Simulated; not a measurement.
Molecular dynamics of MgZn₂As₂O₈

input.yaml

```yaml
crystal:
  lattice:
    - [5.352667, 0.0, 0.0]
    - [0.0, 8.585071, 0.0]
    - [-4.482738, 0.0, 7.838504]
  atoms:
    - { symbol: Mg, position: [-0.01618109, -0.00628713, -0.00463316] }
    - { symbol: Mg, position: [-0.07119069, 0.50639286, 0.48335714] }
    - { symbol: Zn, position: [0.09202613, 0.37796863, 0.14219754] }
    - { symbol: Zn, position: [0.97711858, 0.6376445, 0.87269948] }
    - { symbol: Zn, position: [0.97381228, 0.8667633, 0.39304288] }
    - { symbol: Zn, position: [0.01309073, 0.14041937, 0.60526111] }
    - { symbol: As, position: [0.34348458, 0.70407093, 0.31069368] }
    - { symbol: As, position: [0.65431699, 0.28891043, 0.72068335] }
    - { symbol: As, position: [0.63573965, 0.19188891, 0.1946023] }
    - { symbol: As, position: [0.33214411, 0.79969117, 0.79274697] }
    - { symbol: O, position: [0.21321647, 0.62951047, 0.43212929] }
    - { symbol: O, position: [0.70184664, 0.35920183, 0.55698729] }
    - { symbol: O, position: [0.66811174, 0.1290688, 0.02688309] }
    - { symbol: O, position: [0.20417622, 0.8527976, 0.9240876] }
    - { symbol: O, position: [0.22734087, 0.59464253, 0.13077324] }
    - { symbol: O, position: [0.84718969, 0.42424287, 0.8857293] }
    - { symbol: O, position: [0.7689445, 0.05574529, 0.35683058] }
    - { symbol: O, position: [0.22095874, 0.9410948, 0.63237709] }
    - { symbol: O, position: [0.1719785, 0.87540484, 0.26163162] }
    - { symbol: O, position: [0.83297339, 0.11721521, 0.75751177] }
    - { symbol: O, position: [0.84495024, 0.36136271, 0.27507949] }
    - { symbol: O, position: [0.15321496, 0.61428707, 0.73389823] }
    - { symbol: O, position: [0.70187619, 0.70644446, 0.39546065] }
    - { symbol: O, position: [0.29693338, 0.28620002, 0.64823789] }
    - { symbol: O, position: [0.28913261, 0.20650791, 0.13219352] }
    - { symbol: O, position: [0.67174096, 0.77280342, 0.85714639] }
basis:
  ecutwfc: 420.0
kpoints:
  mp_grid: { grid: [2, 1, 2] }
hamiltonian:
  xc: pbesol
scf:
  occupations: { method: fermi_dirac, width: 0.05 }
  lower_state_search: "off"
md:
  timestep: 1
  n_steps: 400
  ensemble: nvt_nose_hoover
  temperature: 800.0
  initial_velocities: maxwell_boltzmann
  seed: 203748
  nose_hoover: { tau: 200.0, chain_length: 1 }
```

Launched with:

```bash
$ dft run input.yaml --threads 2 --pin off --max-ram 5120MiB --backend cpu --events-out ev --progress --plain --runs-dir out
```

It goes on from the last frame of an earlier run, with new velocities.

Output, in part (step lines):

```
md step     0: t =     0.00 fs  T =   800.0 K  F+E_penalty+E_count = -45172.78562330 eV  E_kin = 2.585200 eV  conserved = -45170.20042332 eV  (10 SCF iters)
md step     1: t =     1.00 fs  T =   801.7 K  F+E_penalty+E_count = -45172.79091133 eV  E_kin = 2.590548 eV  conserved = -45170.20036371 eV  (9 SCF iters)
md step     2: t =     2.00 fs  T =   793.2 K  F+E_penalty+E_count = -45172.76312437 eV  E_kin = 2.563086 eV  conserved = -45170.20003799 eV  (9 SCF iters)
md step     3: t =     3.00 fs  T =   776.0 K  F+E_penalty+E_count = -45172.70711713 eV  E_kin = 2.507621 eV  conserved = -45170.19949719 eV  (9 SCF iters)
md step     4: t =     4.00 fs  T =   752.7 K  F+E_penalty+E_count = -45172.63108838 eV  E_kin = 2.432271 eV  conserved = -45170.19882354 eV  (9 SCF iters)
md step     5: t =     5.00 fs  T =   726.4 K  F+E_penalty+E_count = -45172.54531873 eV  E_kin = 2.347222 eV  conserved = -45170.19811495 eV  (4 SCF iters)
md step     6: t =     6.00 fs  T =   700.4 K  F+E_penalty+E_count = -45172.46064219 eV  E_kin = 2.263210 eV  conserved = -45170.19747248 eV  (4 SCF iters)
md step     7: t =     7.00 fs  T =   677.7 K  F+E_penalty+E_count = -45172.38690886 eV  E_kin = 2.190003 eV  conserved = -45170.19698078 eV  (3 SCF iters)
[... lines left out ...]
md step   400: t =   400.00 fs  T =   852.6 K  F+E_penalty+E_count = -45171.76844652 eV  E_kin = 2.755238 eV  conserved = -45170.19727941 eV  (9 SCF iters)
```

The steps, from the saved trajectory:

| time (fs) | T (K) | potential energy less start (eV) | conserved less start (meV/atom) |
| --- | --- | --- | --- |
| 0 | 800 | 0.000 | 0.00 |
| 13 | 674 | 0.411 | 0.10 |
| 26 | 556 | 0.796 | 0.10 |
| 39 | 639 | 0.531 | 0.04 |
| 52 | 711 | 0.314 | 0.09 |
| 65 | 681 | 0.428 | 0.10 |
| 78 | 701 | 0.378 | 0.06 |
| 91 | 595 | 0.741 | 0.14 |
| 104 | 760 | 0.234 | 0.10 |
| 117 | 761 | 0.256 | 0.06 |
| 130 | 593 | 0.828 | 0.13 |
| 143 | 732 | 0.407 | 0.09 |
| 156 | 737 | 0.427 | 0.06 |
| 169 | 753 | 0.410 | 0.10 |
| 182 | 767 | 0.408 | 0.13 |
| 195 | 684 | 0.714 | 0.12 |
| 208 | 698 | 0.706 | 0.09 |
| 221 | 524 | 1.309 | 0.15 |
| 234 | 808 | 0.431 | 0.06 |
| 247 | 845 | 0.371 | 0.11 |
| 260 | 770 | 0.670 | 0.12 |
| 273 | 779 | 0.693 | 0.07 |
| 286 | 596 | 1.332 | 0.13 |
| 299 | 682 | 1.104 | 0.15 |
| 312 | 880 | 0.528 | 0.09 |
| 325 | 773 | 0.940 | 0.19 |
| 338 | 983 | 0.333 | 0.13 |
| 351 | 857 | 0.805 | 0.12 |
| 364 | 837 | 0.924 | 0.12 |
| 377 | 729 | 1.330 | 0.11 |
| 390 | 644 | 1.647 | 0.12 |

The run went to its last step. The conserved energy stayed within 0.21 meV per atom of its start (net change 0.12 meV per atom), so the integration is sound. A run of 0.4 ps of so small a system gives no equilibrium averages. Limits of this set-up: coarse k mesh.

Mean squared displacements from the first frame to the last, about the centre of mass: Mg 0.08 Å², Zn 0.04 Å², As 0.03 Å², O 0.12 Å².

Last frame:

```xyz
26
Lattice="5.3527 0.0000 0.0000 0.0000 8.5851 0.0000 -4.4827 0.0000 7.8385" Properties=species:S:1:pos:R:3
Mg 0.244 -0.087 -0.184
Mg -2.438 4.173 3.721
Zn -0.395 3.102 1.190
Zn 1.200 5.321 6.796
Zn 3.520 7.403 3.019
Zn -2.547 1.207 4.825
As 0.412 6.070 2.287
As 0.316 2.631 5.608
As 2.517 1.483 1.607
As -1.806 6.971 6.297
O -0.963 5.707 3.179
O 1.183 3.257 4.315
O 3.558 1.038 0.347
O -2.549 7.361 7.816
O 0.341 4.958 1.006
O 0.158 3.648 7.053
O 2.509 0.542 2.987
O -1.737 8.087 5.012
O -0.052 7.516 1.695
O 1.390 1.319 6.042
O 3.147 3.079 2.050
O -2.338 5.389 5.811
O 1.889 6.149 3.132
O -1.152 2.583 4.821
O 0.849 1.659 1.166
O 0.050 6.886 6.574
```

Run time: 17 min on 2 threads of AMD EPYC 9R14 (Zen 4) (shared host), peak memory 1.1 GiB.
